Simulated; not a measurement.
# SnICl₃: single points with varied inputs

How do the results and run time of SnICl₃ respond when the settings are drawn wide?

Program: an electronic-structure code, Gaussian basis. Level of theory: the settings change from run to run. These are calculated values, not measurements.

**1. The relaxed structure**

The structure was relaxed beforehand with PBE0-D4 in a triple-zeta def2 set. Sn, I take a core potential in def2 sets; no spin-orbit term is included.

SMILES `[Cl][Sn]([Cl])([Cl])[I]`, 5 atoms, charge 0, spin multiplicity 1.

Atoms are counted from 1 here; the program's logs count them from 0.

Bond lengths: Cl1–Sn2 2.297 Å, Sn2–Cl3 2.297 Å, Sn2–Cl4 2.297 Å, Sn2–I5 2.635 Å. Angles: Cl1–Sn2–Cl3 107.9°, Cl1–Sn2–Cl4 107.9°, Cl1–Sn2–I5 111.0°, Cl3–Sn2–Cl4 107.9°, Cl3–Sn2–I5 111.0°, Cl4–Sn2–I5 111.0°.

**2. PBE0-DH/def2-mTZVPP**

Set apart from the defaults: finite nuclei, the search for lower states set to full.

The input, in.yaml:

```yaml
crystal:
  periodic: [false, false, false]
  atoms:
    - {symbol: Cl, position_ang: [-1.045732, -0.402253, 2.008301]}
    - {symbol: Sn, position_ang: [0.012121, -0.047595, 0.001018]}
    - {symbol: Cl, position_ang: [2.203219, -0.695638, 0.231598]}
    - {symbol: Cl, position_ang: [-0.967925, -1.410721, -1.565966]}
    - {symbol: I, position_ang: [-0.151783, 2.482608, -0.716352]}
basis:
  gaussian: {orbitals: def2-mTZVPP, nuclear_model: gaussian}
hamiltonian: {xc: {name: PBE0-DH}}
scf: {lower_state_search: full}
output: {forces: true}
```

Run with:

```
$ dft run in.yaml --threads 4 --pin off --events-out ev --progress --plain --max-ram 10444MiB
```

What it wrote, cut to the lines that bear on the results:

```text
Functional definition: PBE0-DH
  name "PBE0-DH"
  cite "Brémond & Adamo, J. Chem. Phys. 135, 024106 (2011) doi:10.1063/1.3604569"
  cite "Perdew, Burke & Ernzerhof, Phys. Rev. Lett. 77, 3865 (1996) doi:10.1103/PhysRevLett.77.3865"
[...]
1487 factors; integrals over basis functions are off by at most 2.0e-4 eV
[...]
mean field -51482.07704674 eV, -1891.9314356627 hartree, gradient 3.8e-6 eV, S^2 0.000000; 0 other end points of the search recorded, 0 dependent functions left out
23 core orbitals not correlated: weight in the atoms' cores, before any rotation towards them, 1.000 or more for the frozen orbitals, at most 0.000 for the correlated occupied ones
reference -51482.07706765 eV, -1891.9314364309 hartree; 26, 26 occupied and 104, 104 virtual orbitals, 1487 factors
second order -25.79350059 eV of doubles, -0.00000000 eV of singles
[...]
Total energy: -51485.30125522 eV, -1892.0499231388 hartree
Atom 0 at    -1.045732    -0.402253     2.008301 Å, force    -0.022767    -0.004730     0.042045 eV/Å
Atom 1 at     0.012121    -0.047595     0.001018 Å, force     0.001216    -0.018985     0.005407 eV/Å
Atom 2 at     2.203219    -0.695638     0.231598 Å, force     0.046557    -0.010982     0.004087 eV/Å
Atom 3 at    -0.967925    -1.410721    -1.565966 Å, force    -0.021070    -0.026232    -0.034247 eV/Å
Atom 4 at    -0.151783     2.482608    -0.716352 Å, force    -0.003937     0.060929    -0.017293 eV/Å
Dipole moment:    -0.019518     0.301532    -0.085518 e Å
```

Run time: 7 s. Hardware: 4 threads of Intel Xeon Platinum 8559C, shared host; peak memory 0.6 GiB.

Largest force 0.063 eV/Å, dipole 1.51 D.

**3. r2SCAN/ANO-RCC-VTZP**

Set apart from the defaults: charge -1, multiplicity 2, D3(BJ) dispersion.

in.yaml: that of step 2 with these lines changed.

```diff
@@ -9,5 +9,5 @@
 basis:
-  gaussian: {orbitals: def2-mTZVPP, nuclear_model: gaussian}
-hamiltonian: {xc: {name: PBE0-DH}}
-scf: {lower_state_search: full}
-output: {forces: true}
+  gaussian: {orbitals: ANO-RCC-VTZP}
+total_charge: -1
+magnetization: {spin_polarized: true, initial_magnetization: 1}
+hamiltonian: {xc: {name: r2SCAN}, dispersion: d3bj}
```

Same command.

What it wrote, cut to the lines that bear on the results:

```text
Warning: the engine holds no damping parameters fitted to this dispersion correction and functional, so the run takes those fitted to r2scan beside the three-body term, which d3bj leaves out (hamiltonian.dispersion, under Limitations)
Functional definition: r2SCAN
  name "r2SCAN"
  cite "Furness, Kaplan, Ning, Perdew & Sun, J. Phys. Chem. Lett. 11, 8208 (2020) doi:10.1021/acs.jpclett.0c02405"
  cite "Furness, Kaplan, Ning, Perdew & Sun, J. Phys. Chem. Lett. 11, 9248 (2020) doi:10.1021/acs.jpclett.0c03077"
  parent r2scan
[...]
2223 factors; their error is unknown
[...]
mean field -399387.91326663 eV, -14677.2350976981 hartree, gradient 1.3e-5 eV, S^2 0.752134; 0 other end points of the search recorded, 0 dependent functions left out
reference -399387.91330877 eV, -14677.2350992464 hartree; 78, 77 occupied and 160, 161 virtual orbitals, 2223 factors
Total energy: -399387.98604260 eV, -14677.2377721654 hartree
Relativity: scalar
```

Run time: 17 s. Hardware: 4 threads of Intel Xeon Platinum 8559C, shared host; peak memory 0.93 GiB.

⟨S²⟩ 0.752.

**4. BLYP/def2-SVPD**

Set apart from the defaults: atoms shaken by 0.15 Å.

The input, in.yaml:

```yaml
crystal:
  periodic: [false, false, false]
  atoms:
    - {symbol: Cl, position_ang: [-0.866083, -0.218265, 2.193934]}
    - {symbol: Sn, position_ang: [0.020673, -0.174117, -0.020646]}
    - {symbol: Cl, position_ang: [2.212000, -0.906889, 0.388155]}
    - {symbol: Cl, position_ang: [-1.015908, -1.376879, -1.818616]}
    - {symbol: I, position_ang: [-0.140168, 2.283997, -0.851552]}
basis:
  gaussian: {orbitals: def2-SVPD}
hamiltonian: {xc: {name: BLYP}}
```

The command is unchanged.

What it wrote:

```text
Functional definition: BLYP
  name "BLYP"
  cite "Becke, Phys. Rev. A 38, 3098 (1988) doi:10.1103/PhysRevA.38.3098"
  cite "Lee, Yang & Parr, Phys. Rev. B 37, 785 (1988) doi:10.1103/PhysRevB.37.785"
  parameter beta = 0.0042
  parameter a = 0.04918
  parameter b = 0.132
  parameter c = 0.2533
  parameter d = 0.349
  exchange = b88_x(beta = beta)
  correlation = lyp_c(a = a, b = b, c = c, d = d)
1562 factors; their error is unknown
mean field evaluation 1: about -51488.0389 eV, gradient 2.8e1 eV
mean field evaluation 2: about -51481.2895 eV, gradient 5.7e1 eV
mean field evaluation 4: about -51490.2661 eV, gradient 1.6e0 eV
mean field evaluation 8: about -51490.2758 eV, gradient 2.5e-2 eV
mean field evaluation 16: about -51490.2420 eV, gradient 4.7e-5 eV
mean field -51490.24202490 eV, -1892.2314930754 hartree, gradient 4.7e-5 eV, S^2 0.000000; 0 other end points of the search recorded, 0 dependent functions left out
reference -51490.24239373 eV, -1892.2315066297 hartree; 49, 49 occupied and 99, 99 virtual orbitals, 1562 factors
Total energy: -51490.24239373 eV, -1892.2315066297 hartree
```

Wall time 1.4 s (4 threads of Intel Xeon Platinum 8559C, shared host).

**5. B3LYP5/STO-3G**

Set apart from the defaults: finite nuclei, high accuracy.

The input, in.yaml:

```yaml
crystal:
  periodic: [false, false, false]
  atoms:
    - {symbol: Cl, position_ang: [-1.045732, -0.402253, 2.008301]}
    - {symbol: Sn, position_ang: [0.012121, -0.047595, 0.001018]}
    - {symbol: Cl, position_ang: [2.203219, -0.695638, 0.231598]}
    - {symbol: Cl, position_ang: [-0.967925, -1.410721, -1.565966]}
    - {symbol: I, position_ang: [-0.151783, 2.482608, -0.716352]}
basis:
  gaussian: {orbitals: STO-3G, nuclear_model: gaussian}
hamiltonian: {xc: {name: B3LYP5}}
accuracy: high
```

Launched as before.

What it wrote, cut to the lines that bear on the results:

```text
Functional definition: B3LYP5
  name "B3LYP5"
  cite "Stephens, Devlin, Chabalowski & Frisch, J. Phys. Chem. 98, 11623 (1994) doi:10.1021/j100096a001"
  cite "Becke, Phys. Rev. A 38, 3098 (1988) doi:10.1103/PhysRevA.38.3098"
  cite "Lee, Yang & Parr, Phys. Rev. B 37, 785 (1988) doi:10.1103/PhysRevB.37.785"
  cite "Vosko, Wilk & Nusair, Can. J. Phys. 58, 1200 (1980) doi:10.1139/p80-159"
[...]
1443 factors; integrals over basis functions are off by at most 2.1e-8 eV
[...]
mean field -385945.61873317 eV, -14183.2398851079 hartree, gradient 9.6e-8 eV, S^2 0.000000; 0 other end points of the search recorded, 0 dependent functions left out
reference -385945.61877062 eV, -14183.2398864841 hartree; 77, 77 occupied and 4, 4 virtual orbitals, 1443 factors
Total energy: -385945.61877062 eV, -14183.2398864841 hartree
```

Run time: 2 s. Hardware: 4 threads of Intel Xeon Platinum 8559C, shared host.

**6. B97/def2-TZVPD**

This run has relativity set to scalar.

in.yaml: that of step 5 with these lines changed.

```diff
@@ -9,4 +9,4 @@
 basis:
-  gaussian: {orbitals: STO-3G, nuclear_model: gaussian}
-hamiltonian: {xc: {name: B3LYP5}}
-accuracy: high
+  gaussian: {orbitals: def2-TZVPD}
+hamiltonian: {xc: {name: B97}, pseudopotentials: {relativity: scalar}}
+output: {forces: true}
```

Same command.

What it wrote, cut to the lines that bear on the results:

```text
Functional definition: B97
  name "B97"
  cite "Becke, J. Chem. Phys. 107, 8554 (1997) doi:10.1063/1.475007"
[...]
      + integral(e_c_pw_opposite_spin*poly(b97_u_opposite, cos0, cos1, cos2))
1795 factors; their error is unknown
[...]
mean field -51605.82060657 eV, -1896.4789276099 hartree, gradient 1.6e-5 eV, S^2 0.000000; 0 other end points of the search recorded, 0 dependent functions left out
[...]
reference -51605.82065352 eV, -1896.4789293353 hartree; 49, 49 occupied and 204, 204 virtual orbitals, 1795 factors
Total energy: -51605.82065352 eV, -1896.4789293353 hartree
Relativity: scalar
Atom 0 at    -1.045732    -0.402253     2.008301 Å, force    -0.151642    -0.056491     0.289990 eV/Å
Atom 1 at     0.012121    -0.047595     0.001018 Å, force    -0.004492     0.068491    -0.019322 eV/Å
Atom 2 at     2.203219    -0.695638     0.231598 Å, force     0.315046    -0.098626     0.034570 eV/Å
Atom 3 at    -0.967925    -1.410721    -1.565966 Å, force    -0.140295    -0.201303    -0.223540 eV/Å
Atom 4 at    -0.151783     2.482608    -0.716352 Å, force    -0.018617     0.287930    -0.081698 eV/Å
Dipole moment:    -0.018142     0.280271    -0.079488 e Å
```

It took 8.5 s on 4 threads of Intel Xeon Platinum 8559C, shared host; peak memory 1.2 GiB.

Largest force 0.332 eV/Å, dipole 1.40 D.

**7. SPW92/def2-SVP**

This run has atoms shaken by 0.15 Å, the search for lower states set to light.

The input, in.yaml:

```yaml
crystal:
  periodic: [false, false, false]
  atoms:
    - {symbol: Cl, position_ang: [-1.103965, -0.259145, 1.863934]}
    - {symbol: Sn, position_ang: [-0.231620, -0.011565, -0.071463]}
    - {symbol: Cl, position_ang: [2.220873, -0.857795, 0.282574]}
    - {symbol: Cl, position_ang: [-0.798798, -1.407433, -1.477608]}
    - {symbol: I, position_ang: [-0.259871, 2.648340, -0.748440]}
basis:
  gaussian: {orbitals: def2-SVP}
hamiltonian: {xc: {name: SPW92}}
scf: {lower_state_search: light}
output: {forces: true}
```

The command is unchanged.

What it wrote, cut to the lines that bear on the results:

```text
Functional definition: SPW92
  name "SPW92"
  cite "Dirac, Proc. Camb. Phil. Soc. 26, 376 (1930) doi:10.1017/S0305004100016108"
  cite "Slater, Phys. Rev. 81, 385 (1951) doi:10.1103/PhysRev.81.385"
  cite "Perdew & Wang, Phys. Rev. B 45, 13244 (1992) doi:10.1103/PhysRevB.45.13244"
[...]
1192 factors; their error is unknown
[...]
mean field -51349.64883580 eV, -1887.0647886737 hartree, gradient 6.1e-5 eV, S^2 0.000000; 0 other end points of the search recorded, 0 dependent functions left out
[...]
reference -51349.64886855 eV, -1887.0647898772 hartree; 49, 49 occupied and 57, 57 virtual orbitals, 1192 factors
Total energy: -51349.64886855 eV, -1887.0647898772 hartree
Atom 0 at    -1.103965    -0.259145     1.863934 Å, force    -1.807959    -0.456744     3.576193 eV/Å
Atom 1 at    -0.231620    -0.011565    -0.071463 Å, force     6.052610     4.819356     1.215292 eV/Å
Atom 2 at     2.220873    -0.857795     0.282574 Å, force    -2.051982     0.904429    -0.276214 eV/Å
Atom 3 at    -0.798798    -1.407433    -1.477608 Å, force    -2.163153    -4.378492    -4.649271 eV/Å
Atom 4 at    -0.259871     2.648340    -0.748440 Å, force    -0.029516    -0.888549     0.134000 eV/Å
Dipole moment:    -0.540784     0.129839    -0.136916 e Å
```

It took 0.5 s on 4 threads of Intel Xeon Platinum 8559C, shared host.

Largest force 7.832 eV/Å, dipole 2.75 D.

**8. The runs in one table**

| level | charge | multiplicity | geometry | functions | energy (eV) | time |
| --- | --- | --- | --- | --- | --- | --- |
| PBE0-DH/def2-mTZVPP | 0 | 1 | relaxed | 153 | -51485.301 | 7 s |
| r2SCAN/ANO-RCC-VTZP | -1 | 2 | relaxed | 238 | -399387.986 | 17 s |
| BLYP/def2-SVPD | 0 | 1 | shaken | 148 | -51490.242 | 1.4 s |
| B3LYP5/STO-3G | 0 | 1 | relaxed | 81 | -385945.619 | 2 s |
| B97/def2-TZVPD | 0 | 1 | relaxed | 253 | -51605.821 | 8.5 s |
| SPW92/def2-SVP | 0 | 1 | shaken | 106 | -51349.649 | 0.5 s |

**9. Summary of results**

```
                                         quantity                      value
                                             runs                          6
                                         quickest      SPW92/def2-SVP, 0.5 s
                                          slowest  r2SCAN/ANO-RCC-VTZP, 17 s
spread of total energies, same state and geometry                334460.3 eV
                  dipole, same state and geometry             1.40 to 1.51 D
```

**Reading.** Run time spans a factor of 34, from SPW92/def2-SVP to r2SCAN/ANO-RCC-VTZP. The jobs differ in tasks and options as well as level. Total energies at one charge and spin differ by 334460 eV between levels, so only differences within one level mean anything. Some of these runs are scalar-relativistic and others not, which shifts the totals of all-electron atoms past neon by several eV an atom and more; core potentials, where a basis has them, take the core out of the total altogether. At the PBE0-D4/def2-TZVP geometry and in the same state, the sound runs without point charges leave forces up to 0.33 eV/Å (B97/def2-TZVPD), against 7.8 eV/Å where the atoms were moved.
